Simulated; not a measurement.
# TaN: stress in a strained cell

TaN is deformed so: equal xx and yy strain of -2 %. What stress and forces result, by LAPW, PAW and all-electron datasets made for the crystal?

Program: an electronic-structure code. Level of theory: DFT PBEsol, scalar-relativistic. These are calculated values, not measurements.

### Step 1. The starting structure

Symmetry: P6_3/mmc, No. 194, hexagonal system. The conventional cell has a = 3.048 Å, b = 3.048 Å, c = 4.918 Å, α = 90.00°, β = 90.00°, γ = 120.00°. Ta (site symmetry -3m) is surrounded by 6 N at 2.15 Å and 2 Ta at 2.46 Å. N (site symmetry -6m2) has 6 Ta at 2.15 Å in its first shell of neighbours.

Structure file:

```cif
data_structure
_symmetry_space_group_name_H-M 'P 1'
_symmetry_Int_Tables_number 1
_cell_length_a 3.0480
_cell_length_b 3.0480
_cell_length_c 4.9180
_cell_angle_alpha 90.000
_cell_angle_beta 90.000
_cell_angle_gamma 120.000
_cell_volume 39.57
loop_
_atom_site_label
_atom_site_type_symbol
_atom_site_fract_x
_atom_site_fract_y
_atom_site_fract_z
_atom_site_occupancy
Ta1 Ta 0.00000 0.00000 0.00000 1
Ta2 Ta 0.00000 0.00000 0.50000 1
N1 N 0.33333 0.66667 0.25000 1
N2 N 0.66667 0.33333 0.75000 1
```

Atoms are numbered in the order of the input: Ta1, Ta2, N3, N4.

### Step 2. After the deformation

Space group P6_3/mmc before, P6_3/mmc after.

### Step 3. Full-potential LAPW

Input file input.yaml:

```yaml
crystal:
  lattice:
    - [2.987041939, 0.0, 0.0]
    - [-1.4935209695, 2.5868542013, 0.0]
    - [0.0, 0.0, 4.918]
  atoms:
    - { symbol: Ta, position: [0.0, 0.0, 0.0] }
    - { symbol: Ta, position: [0.0, 0.0, 0.5] }
    - { symbol: "N", position: [0.3333333333, 0.6666666667, 0.25] }
    - { symbol: "N", position: [0.6666666667, 0.3333333333, 0.75] }
kpoints:
  mp_grid: { grid: [11, 11, 6] }
  band_path:
    path:
      - [0.0, 0.0, 0.0]
      - [0.5, 0.0, 0.0]
      - [0.3333333333, 0.3333333333, 0.0]
      - [0.0, 0.0, 0.0]
      - [0.0, 0.0, 0.5]
      - [0.5, 0.0, 0.5]
      - [0.3333333333, 0.3333333333, 0.5]
      - [0.0, 0.0, 0.5]
      - [0.5, 0.0, 0.5]
    npoints: 5
scf:
  occupations: { method: fermi_dirac, width: 0.01 }
hamiltonian:
  xc: pbesol
  pseudopotentials: { kind: all_electron, lapw: { basis_error: 0.001 } }
output:
  forces: true
  stress: true
  eigenvalues: true
```

Started as:

```console
> dft run input.yaml --threads 1 --pin off --max-ram 4096MiB --backend cpu --events-out ev --progress --plain --runs-dir out
```

The program printed, shortened:

```text
LAPW: plane waves up to 10.135 Å⁻¹, error target 1.0e-3 eV per atom; small_component_spin mean_spin; N in spheres of 0.891 Å, 7 of its electrons in bands, Dirac shells []; Ta in spheres of 1.227 Å, 43 of its electrons in bands, Dirac shells []
[...]
Pseudopotentials: kind: all_electron
Pseudopotential: Ta, LAPW, valence charge 43, Koelling and Harmon's equation, gaussian nucleus
Pseudopotential: N, LAPW, valence charge 7, Koelling and Harmon's equation, gaussian nucleus
Functional definition: PBEsol
[...]
Crystal: 4 atoms, lattice volume = 38.002 Å³
Basis set: ecut = 391.370054508286 eV, 663 PW (Γ), exchange–correlation at level 2
Bands: 60, of which v1, the nominal top of the filled ones, is band 50 counted from 1 (49 counted from 0)
Symmetry: 24 space group operations
Space group: P63/mmc (ITA 194), of the structure as read, at distance tolerance 3.4e-5 Å
k-points: 64 of 726
[...]
SCF iter   1: F=—  HF=-851860.884313 eV  |F-HF|=—  |Δ(HF+E_count)|=         —  Δρ=1.32e-1  dr2=7.24e0  ethr=7.24e-3  ⟨swp⟩=2.0  Hψ=24576  notcnv=0
[...]
the basis was enlarged: its passes take 911.5 KiB over the memory plan, 1 of 1 planned eigensolver slots
[...]
SCF iter  10: F=-851857.765695 eV  HF=-851857.765695 eV  |F-HF|=6.75e-9  |Δ(HF+E_count)|=   9.76e-8  Δρ=5.81e-6  dr2=1.38e-8  ethr=2.58e-10  ⟨swp⟩=2.0  Hψ=11531  notcnv=0
[...]
NSCF: frozen V_eff on 41 k-points
SCF converged after 10 iterations
Free energy (F): -851857.765695 eV
[...]
E sigma→0 (E₀):  -851857.765107 eV
Entropy (-TS):   -0.001175 eV (-0.294 meV/atom)
Fermi energy:    29.534333 eV
[...]
--- Forces (eV/Å), atoms counted from 1 ---
  atom   1  Ta    -0.00000000     0.00000000     0.00000000
  atom   2  Ta     0.00000000    -0.00000000     0.00000000
  atom   3  N     -0.00000000    -0.00000000     0.00000000
  atom   4  N      0.00000000     0.00000000     0.00000000
[...]
--- Stress (GPa, compression-positive) ---
       38.550199       0.000000       0.000000
        0.000000      38.550199       0.000000
        0.000000       0.000000     125.708910
  P = ⅓ Tr σ = 67.6031 GPa (676.031 kbar)
--- Band table (eV; the first three rows and the last of 64) ---
[...]
```

Run time: 1.8 min. Hardware: 1 thread of AMD EPYC 7R43 (Zen 3), shared host; peak memory 0.7 GiB.

Read from it: pressure 67.60 GPa; no gap.

### Step 4. Frozen-core PAW

Input file input.yaml:

```yaml
crystal:
  lattice:
    - [2.987041939, 0.0, 0.0]
    - [-1.4935209695, 2.5868542013, 0.0]
    - [0.0, 0.0, 4.918]
  atoms:
    - { symbol: Ta, position: [0.0, 0.0, 0.0] }
    - { symbol: Ta, position: [0.0, 0.0, 0.5] }
    - { symbol: "N", position: [0.3333333333, 0.6666666667, 0.25] }
    - { symbol: "N", position: [0.6666666667, 0.3333333333, 0.75] }
kpoints:
  mp_grid: { grid: [11, 11, 6] }
scf:
  occupations: { method: fermi_dirac, width: 0.01 }
hamiltonian:
  xc: pbesol
  pseudopotentials: { kind: paw }
output:
  forces: true
  stress: true
  eigenvalues: true
  efg: { contact_densities: true }
```

Started as:

```console
> dft run input.yaml --threads 1 --pin off --max-ram 4096MiB --backend cpu --events-out ev --progress --plain --runs-dir out
```

The program printed, shortened:

```text
Ta: output.efg is read without spin–orbit coupling, which moves field gradients at and beside such atoms by some per cent and up to a factor of two; PAW files take it under magnetization.noncollinear and magnetization.spin_orbit
[...]
Pseudopotentials: kind: paw
Pseudopotential: Ta, paw, valence charge 13, recommended cutoff 420 eV (normal)
Pseudopotential: N, paw, valence charge 5, recommended cutoff 420 eV (normal)
Functional definition: PBEsol
[...]
Crystal: 4 atoms, lattice volume = 38.002 Å³
Basis set: ecut = 420 eV, 713 PW (Γ), exchange–correlation on 40×40×72 points (8 copies of the dense FFT grid, shifted against one another)
Bands: 22, of which v1, the nominal top of the filled ones, is band 18 counted from 1 (17 counted from 0)
Symmetry: 24 space group operations
Space group: P63/mmc (ITA 194), of the structure as read, at distance tolerance 3.4e-5 Å
k-points: 64 of 726
[...]
--- Stress (GPa, compression-positive) ---
       39.323893       0.000000       0.000000
       -0.000000      39.323893       0.000000
        0.000000       0.000000     126.769542
  P = ⅓ Tr σ = 68.4724 GPa (684.724 kbar)
--- PAW observables at the nuclei: V_zz in 10²¹ V/m², potentials from the cell's mean, atoms counted from 1 ---
  atom   1  Ta V_zz =   -19.471237   η = 0.0000   by run symmetry: allowed
            electrostatic potential = -14506.019494 V   contact ρ = 8144154.728693 e/Å³
  atom   2  Ta V_zz =   -19.471237   η = 0.0000   by run symmetry: allowed
            electrostatic potential = -14506.019494 V   contact ρ = 8144154.728693 e/Å³
  atom   3  N  V_zz =    +0.561641   η = 0.0000   by run symmetry: allowed
            electrostatic potential = -533.028330 V   contact ρ = 1403.668283 e/Å³
  atom   4  N  V_zz =    +0.561641   η = 0.0000   by run symmetry: allowed
            electrostatic potential = -533.028330 V   contact ρ = 1403.668283 e/Å³
--- Band table (eV; the first three rows and the last of 64) ---
[... band rows left out ...]
[...]
```

It took 5.4 s on 1 thread of AMD EPYC 7R43 (Zen 3), shared host; peak memory 0.44 GiB.

Result: pressure 68.47 GPa; no gap; Vzz Ta1 -19.47 (η = 0.00), N3 0.56 (η = 0.00) (10²¹ V/m²).

### Step 5. Datasets made for this crystal

input.yaml, as its differences from that of step 4:

```diff
@@ -16,3 +16,3 @@
   xc: pbesol
-  pseudopotentials: { kind: paw }
+  pseudopotentials: { kind: all_electron, datasets: crystal }
 output:
```

Started as:

```console
> dft run input.yaml --threads 1 --pin off --max-ram 4096MiB --backend cpu --events-out ev --progress --plain --runs-dir out
```

The program printed, shortened:

```text
[...]
band count auto-derived: 43 (N_el = 64.0; filled up to band 32; 39 by the electrons, moments and atoms)
Ta: output.efg is read without spin–orbit coupling, which moves field gradients at and beside such atoms by some per cent and up to a factor of two; PAW files take it under magnetization.noncollinear and magnetization.spin_orbit
[...]
Pseudopotentials: kind: all_electron
Pseudopotential: Ta, paw, valence charge 27, recommended cutoff 520 eV (normal), Koelling and Harmon's equation, gaussian nucleus
Pseudopotential: N, paw, valence charge 5, recommended cutoff 520 eV (normal), Koelling and Harmon's equation, gaussian nucleus
Functional definition: PBEsol
[...]
Crystal: 4 atoms, lattice volume = 38.002 Å³
Basis set: ecut = 520 eV, 1039 PW (Γ), exchange–correlation on 48×48×80 points (8 copies of the dense FFT grid, shifted against one another)
[...]
--- Stress (GPa, compression-positive) ---
       38.546718       0.000000       0.000000
        0.000000      38.546718       0.000000
        0.000000       0.000000     125.705486
  P = ⅓ Tr σ = 67.5996 GPa (675.996 kbar)
--- PAW observables at the nuclei: V_zz in 10²¹ V/m², potentials from the cell's mean, atoms counted from 1 ---
  atom   1  Ta V_zz =   -18.912578   η = 0.0000   by run symmetry: allowed
            electrostatic potential = -14502.517762 V   contact ρ = 8140174.772138 e/Å³
  atom   2  Ta V_zz =   -18.912578   η = 0.0000   by run symmetry: allowed
            electrostatic potential = -14502.517762 V   contact ρ = 8140174.772138 e/Å³
  atom   3  N  V_zz =    +0.552551   η = 0.0000   by run symmetry: allowed
            electrostatic potential = -532.199248 V   contact ρ = 1403.924938 e/Å³
  atom   4  N  V_zz =    +0.552551   η = 0.0000   by run symmetry: allowed
            electrostatic potential = -532.199248 V   contact ρ = 1403.924938 e/Å³
--- Band table (eV; the first three rows and the last of 64) ---
[...]
```

It took 44 s on 1 thread of AMD EPYC 7R43 (Zen 3), shared host; peak memory 0.96 GiB.

Result: pressure 67.60 GPa; no gap; Vzz Ta1 -18.91 (η = 0.00), N3 0.55 (η = 0.00) (10²¹ V/m²).

### Step 6. Side by side

Stress (GPa, compression positive):

| method | xx | yy | zz | yz | xz | xy |
| --- | --- | --- | --- | --- | --- | --- |
| LAPW | 38.55 | 38.55 | 125.71 | 0.00 | 0.00 | 0.00 |
| PAW | 39.32 | 39.32 | 126.77 | 0.00 | 0.00 | 0.00 |
| crystal datasets | 38.55 | 38.55 | 125.71 | 0.00 | 0.00 | 0.00 |

```
          method  pressure (GPa)  Vzz Ta1 (10²¹ V/m²)  Vzz N3 (10²¹ V/m²)  SCF cycles, by the record's count
            LAPW           67.60                    –                   –                                 10
             PAW           68.47               -19.47                0.56                                  6
crystal datasets           67.60               -18.91                0.55                                 10
```

### Step 7. Outcome

| quantity | value |
| --- | --- |
| pressure | LAPW 67.60, PAW 68.47, crystal datasets 67.60 GPa |
| largest shear or deviatoric stress (LAPW) | 58.11 GPa |

The largest part of the stress beyond the pressure is 58.11 GPa in size, in the zz component; the atoms are carried along and not relaxed. No run of the undeformed cell stands beside it, so pressure and stress hold what the given cell had before the change, as far as its symmetry allows. PAW: stress within 1.07 GPa of LAPW. Crystal datasets: stress within 0.01 GPa of LAPW. Spin-orbit coupling is left out, though the cell holds Ta; in elements this heavy it can shift bands and gaps by tenths of an eV.
